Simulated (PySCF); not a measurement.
# C₄H₂ClNO: electronic structure in real space

For C₄H₂ClNO, the scripts below localise its valence orbitals, see where an electron leaves and enters, compute its lowest excited states and measure its response to a uniform field.

Program: PySCF 2.14.0. Level of theory: levels as typed in each script, gas phase, geometry from GFN2-xTB. These are calculated values, not measurements.

### Step 1. Where the work starts

SMILES `N#CC(=C=O)CCl`, 9 atoms, charge 0, spin multiplicity 1.

Bond lengths: N1–C2 1.145 Å, C2–C3 1.412 Å, C3–C4 1.311 Å, C3–C6 1.500 Å, C4–O5 1.153 Å, C6–Cl7 1.804 Å, C6–H8 1.089 Å, C6–H9 1.089 Å. Angles: N1–C2–C3 177.3°, C2–C3–C4 117.7°, C2–C3–C6 118.3°, C4–C3–C6 123.9°, C3–C4–O5 177.8°, C3–C6–Cl7 110.8°, C3–C6–H8 111.3°, C3–C6–H9 110.2°, Cl7–C6–H8 106.7°, Cl7–C6–H9 106.7°, H8–C6–H9 110.9°.

Coordinates:

```xyz
9

N    -1.4380   -2.3517   -0.2619
C    -1.0544   -1.2993   -0.0247
C    -0.5391   -0.0280    0.3118
C    -1.2583    1.0228   -0.0019
O    -1.9243    1.9296   -0.2545
C     0.8331    0.0468    0.9138
Cl    2.0932    0.1466   -0.3733
H     0.9463    0.9349    1.5330
H     1.0419   -0.8555    1.4864
```

### Step 2. Localised orbitals (B3LYP/def2-tzvp)

Input file input.py:

```python
import numpy as np
from pyscf import gto, scf, dft, lo
from pyscf.data.elements import chemcore

def solve(mol, dm0=None, hcore=None):
    mf = (dft.UKS if mol.spin else dft.RKS)(mol, xc='b3lyp')
    mf.grids.level = 3
    mf = mf.density_fit(auxbasis='def2-universal-jkfit')
    mf.conv_tol, mf.max_cycle = 1e-8, 80
    if hcore is not None:
        mf.get_hcore = lambda *args: hcore
    mf.kernel(dm0)
    if not mf.converged:
        mf = mf.newton().run(mf.mo_coeff, mf.mo_occ, max_cycle=30)
    assert mf.converged, 'SCF not converged'
    return mf

mol = gto.M(atom='''
N     -1.43804    -2.35166    -0.26189
C     -1.05444    -1.29927    -0.02466
C     -0.53911    -0.02798     0.31183
C     -1.25826     1.02277    -0.00187
O     -1.92429     1.92957    -0.25445
C      0.83310     0.04682     0.91380
Cl     2.09321     0.14657    -0.37325
H      0.94632     0.93494     1.53299
H      1.04195    -0.85552     1.48642
''', basis='def2-tzvp', charge=0, spin=0, verbose=4)
mf = solve(mol)
occ_all = mf.mo_coeff[:, mf.mo_occ > 0]
occ = occ_all[:, chemcore(mol):]
loc = lo.ibo.ibo(mol, occ, iaos=lo.iao.iao(mol, occ_all))
fock, s = mf.get_fock(), mf.get_ovlp()
ortho = lo.orth_ao(mol, 'meta_lowdin')
ortho = lo.vec_lowdin(lo.iao.iao(mol, occ_all), s)
labels = lo.iao.reference_mol(mol).ao_labels(fmt=None)
vir = lo.vvo.livvo(mol, occ_all, mf.mo_coeff[:, mf.mo_occ == 0])
both = np.hstack([loc, vir])
p = (ortho.T @ s @ both) ** 2
pop = np.array([p[[l[0] == a for l in labels]].sum(0) for a in range(mol.natm)])
spd = np.array([[p[[l[0] == a and l[2][-1] == k for l in labels]].sum(0) for k in 'spd'] for a in range(mol.natm)])
eps = np.einsum('pi,pq,qi->i', both, fock, both)
for i in np.argsort(eps):
    top = np.argsort(-pop[:, i])[:3]
    print('%3d %s %9.4f Eh ' % (i + 1, 'occ' if i < loc.shape[1] else 'vir', eps[i]), '  '.join('%s%d %.3f' % (mol.atom_symbol(a), a + 1, pop[a, i]) for a in top))
np.savez('result.npz', c=both, nocc=loc.shape[1], pop=pop, spd=spd, eps=eps, e=mf.e_tot)
```

The run is started by

```bash
OMP_NUM_THREADS=1 python input.py
```

What it wrote:

```text
[ENV] PYSCF_TMPDIR <dir>
[ENV] PYSCF_MAX_MEMORY 1375
[INPUT] verbose = 4
[INPUT] num. atoms = 9
[INPUT] num. electrons = 58
[INPUT] charge = 0
[INPUT] spin (= nelec alpha-beta = 2S) = 0
[INPUT] symmetry False subgroup None
[INPUT] Mole.unit = angstrom
[INPUT] Symbol           X                Y                Z      unit          X                Y                Z       unit  Magmom
[INPUT]  1 N     -1.438040000000  -2.351660000000  -0.261890000000 AA   -2.717501756170  -4.443993338095  -0.494900374762 Bohr   0.0
[INPUT]  2 C     -1.054440000000  -1.299270000000  -0.024660000000 AA   -1.992602814786  -2.455264461864  -0.046600646232 Bohr   0.0
[INPUT]  3 C     -0.539110000000  -0.027980000000   0.311830000000 AA   -1.018770251014  -0.052874536965   0.589273297423 Bohr   0.0
[INPUT]  4 C     -1.258260000000   1.022770000000  -0.001870000000 AA   -2.377766793495   1.932755188421  -0.003533787853 Bohr   0.0
[INPUT]  5 O     -1.924290000000   1.929570000000  -0.254450000000 AA   -3.636381084239   3.646358838177  -0.480840812396 Bohr   0.0
[INPUT]  6 C      0.833100000000   0.046820000000   0.913800000000 AA    1.574330834375   0.088476977152   1.726831732628 Bohr   0.0
[INPUT]  7 Cl     2.093210000000   0.146570000000  -0.373250000000 AA    3.955593621201   0.276977158078  -0.705340275994 Bohr   0.0
[INPUT]  8 H      0.946320000000   0.934940000000   1.532990000000 AA    1.788285626198   1.766780542901   2.896931251697 Bohr   0.0
[INPUT]  9 H      1.041950000000  -0.855520000000   1.486420000000 AA    1.969000135491  -1.616698494088   2.808926706076 Bohr   0.0

nuclear repulsion = 295.878657252242
number of shells = 87
number of NR pGTOs = 355
number of NR cGTOs = 235
basis = def2-tzvp
ecp = {}

******** <class 'pyscf.df.df_jk.DFRKS'> ********
method = DFRKS
initial guess = minao
damping factor = 0
level_shift factor = 0
DIIS = <class 'pyscf.scf.diis.CDIIS'>
diis_start_cycle = 1
diis_space = 8
diis_damp = 0
SCF conv_tol = 1e-08
SCF conv_tol_grad = None
SCF max_cycles = 80
direct_scf = False
XC library pyscf.dft.libxc version 7.0.0
    S. Lehtola, C. Steigemann, M. J.T. Oliveira, and M. A.L. Marques.,  SoftwareX 7, 1–5 (2018)
XC functionals = b3lyp
    P. J. Stephens, F. J. Devlin, C. F. Chabalowski, and M. J. Frisch.,  J. Phys. Chem. 98, 11623 (1994)
radial grids:
    Treutler-Ahlrichs [JCP 102, 346 (1995); DOI:10.1063/1.469408] (M4) radial grids

becke partition: Becke, JCP 88, 2547 (1988); DOI:10.1063/1.454033
pruning grids: <function nwchem_prune at 0x7f8bbdf8df80>
grids dens level: 3
symmetrized grids: False
atomic radii adjust function: <function treutler_atomic_radii_adjust at 0x7f8bbdf8e480>
small_rho_cutoff = 0
Set gradient conv threshold to 0.0001
Initial guess from minao.
tot grids = 122952
******** <class 'pyscf.df.df.DF'> ********
auxbasis = def2-universal-jkfit
init E= -744.962471760203
  HOMO = -0.274586089907295  LUMO = -0.112962882372997  gap/eV = 4.39799
cycle= 1 E= -743.739125251022  delta_E= 1.22  |g|= 0.843  |ddm|= 2.97
  HOMO = -0.255284335239132  LUMO = -0.12596705012168  gap/eV = 3.51890
cycle= 2 E= -742.932330004933  delta_E= 0.807  |g|= 2.19  |ddm|= 3.03
  HOMO = -0.268652800246344  LUMO = -0.108389871628397  gap/eV = 4.36098
cycle= 3 E= -743.87740336163  delta_E= -0.945  |g|= 0.216  |ddm|= 2.13
  HOMO = -0.285265380920324  LUMO = -0.0954392914703703  gap/eV = 5.16543
cycle= 4 E= -743.886409905255  delta_E= -0.00901  |g|= 0.119  |ddm|= 0.381
  HOMO = -0.285184642430062  LUMO = -0.104599079164331  gap/eV = 4.91398
cycle= 5 E= -743.889603563313  delta_E= -0.00319  |g|= 0.0302  |ddm|= 0.11
  HOMO = -0.283539274714058  LUMO = -0.101228643883495  gap/eV = 4.96092
cycle= 6 E= -743.889764720191  delta_E= -0.000161  |g|= 0.0151  |ddm|= 0.0399
  HOMO = -0.28302101111677  LUMO = -0.100823161269538  gap/eV = 4.95786
cycle= 7 E= -743.889808312793  delta_E= -4.36e-05  |g|= 0.0039  |ddm|= 0.0133
  HOMO = -0.283124764879991  LUMO = -0.100947347447558  gap/eV = 4.95730
cycle= 8 E= -743.889811184095  delta_E= -2.87e-06  |g|= 0.0012  |ddm|= 0.00504
  HOMO = -0.283195972237504  LUMO = -0.101040485414529  gap/eV = 4.95670
cycle= 9 E= -743.889811510576  delta_E= -3.26e-07  |g|= 0.000317  |ddm|= 0.00121
  HOMO = -0.283187998652724  LUMO = -0.101014567733216  gap/eV = 4.95719
cycle= 10 E= -743.889811534019  delta_E= -2.34e-08  |g|= 9.73e-05  |ddm|= 0.000407
  HOMO = -0.283189784408498  LUMO = -0.101013305867582  gap/eV = 4.95727
cycle= 11 E= -743.889811536174  delta_E= -2.15e-09  |g|= 1.75e-05  |ddm|= 0.000125
  HOMO = -0.283189859856968  LUMO = -0.101009531618026  gap/eV = 4.95738
Extra cycle  E= -743.889811536028  delta_E= 1.46e-10  |g|= 3.1e-05  |ddm|= 6.16e-05
converged SCF energy = -743.889811536028
 Iterative localization: IB/P4/2x2, 10 iter; Final gradient 3.49e-09
 Iterative localization: IB/P4/2x2, 9 iter; Final gradient 3.47e-09
  1 occ   -1.1003 Eh  O5 0.612  C4 0.386  C3 0.002
  2 occ   -0.8914 Eh  N1 0.552  C2 0.447  C3 0.001
  3 occ   -0.7762 Eh  C4 0.534  C3 0.460  C2 0.002
  4 occ   -0.7138 Eh  Cl7 0.998  C6 0.001  H8 0.000
  6 occ   -0.6934 Eh  C2 0.499  C3 0.481  C4 0.016
  7 occ   -0.6540 Eh  O5 0.995  C3 0.003  C4 0.002
  8 occ   -0.6347 Eh  C3 0.508  C6 0.464  C4 0.019
 12 occ   -0.5876 Eh  Cl7 0.570  C6 0.422  C4 0.006
 10 occ   -0.5611 Eh  C6 0.591  H8 0.404  C3 0.002
  5 occ   -0.5588 Eh  C6 0.595  H9 0.397  C4 0.004
 11 occ   -0.4995 Eh  O5 0.683  C4 0.307  C6 0.004
  9 occ   -0.4634 Eh  O5 0.816  C4 0.142  C3 0.032
 14 occ   -0.4151 Eh  N1 0.992  C2 0.004  C3 0.004
 18 occ   -0.3847 Eh  C3 0.610  C4 0.310  C2 0.044
 15 occ   -0.3744 Eh  N1 0.505  C2 0.482  C4 0.005
 13 occ   -0.3651 Eh  N1 0.549  C2 0.436  C4 0.014
 16 occ   -0.3428 Eh  Cl7 0.987  C6 0.005  C3 0.004
 17 occ   -0.3361 Eh  Cl7 0.993  H9 0.002  C6 0.002
 19 vir   -0.0320 Eh  C4 0.653  O5 0.310  C3 0.020
 30 vir    0.0362 Eh  C4 0.521  C3 0.283  O5 0.175
 22 vir    0.0630 Eh  C6 0.557  Cl7 0.419  C3 0.021
 29 vir    0.0760 Eh  C2 0.506  N1 0.483  C3 0.005
 26 vir    0.0975 Eh  C2 0.518  N1 0.422  C3 0.052
 28 vir    0.2766 Eh  H8 0.587  C6 0.404  Cl7 0.005
 21 vir    0.2778 Eh  H9 0.594  C6 0.398  Cl7 0.005
 23 vir    0.3206 Eh  C6 0.515  C3 0.468  Cl7 0.008
 24 vir    0.4761 Eh  C3 0.502  C2 0.482  N1 0.010
 25 vir    0.5056 Eh  C4 0.613  O5 0.383  C3 0.002
 27 vir    0.6161 Eh  C3 0.529  C4 0.455  O5 0.009
 20 vir    0.8075 Eh  C2 0.553  N1 0.444  C3 0.001
```

Wall time 28 s (1 thread of Intel Xeon Platinum 8375C at 2.90GHz (Ice Lake), shared host); peak memory 0.89 GiB.

### Step 3. What the saved matrices give

Intrinsic bond orbitals (IBO), occupied:

- σ bond O5–C4 (O5 61 %, C4 39 %; −29.9 eV)
- σ bond N1–C2 (N1 55 %, C2 45 %; −24.3 eV)
- σ bond C4–C3 (C4 53 %, C3 46 %; −21.1 eV)
- lone pair on Cl7 (s-type) (Cl7 100 %; −19.4 eV)
- σ bond C2–C3 (C2 50 %, C3 48 %; −18.9 eV)
- lone pair on O5 (sp0.9-type) (O5 100 %; −17.8 eV)
- σ bond C3–C6 (C3 51 %, C6 46 %; −17.3 eV)
- σ bond Cl7–C6 (Cl7 57 %, C6 42 %; −16.0 eV)
- σ bond C6–H8 (C6 59 %, H8 40 %; −15.3 eV)
- σ bond C6–H9 (C6 60 %, H9 40 %; −15.2 eV)
- π bond O5–C4 (O5 68 %, C4 31 %; −13.6 eV)
- lone pair on O5, partly donated to C4 (O5 82 %, C4 14 %, C3 3 %; −12.6 eV)
- lone pair on N1 (sp1-type) (N1 99 %; −11.3 eV)
- π bond C3–C4 (C3 61 %, C4 31 %, C2 4 %; −10.5 eV)
- π bond N1–C2 (N1 50 %, C2 48 %; −10.2 eV)
- π bond N1–C2 (N1 55 %, C2 44 %; −9.9 eV)
- lone pair on Cl7 (p-type) (Cl7 99 %; −9.3 eV)
- lone pair on Cl7 (p-type) (Cl7 99 %; −9.2 eV)

(Part 1 of 4 ends here.)
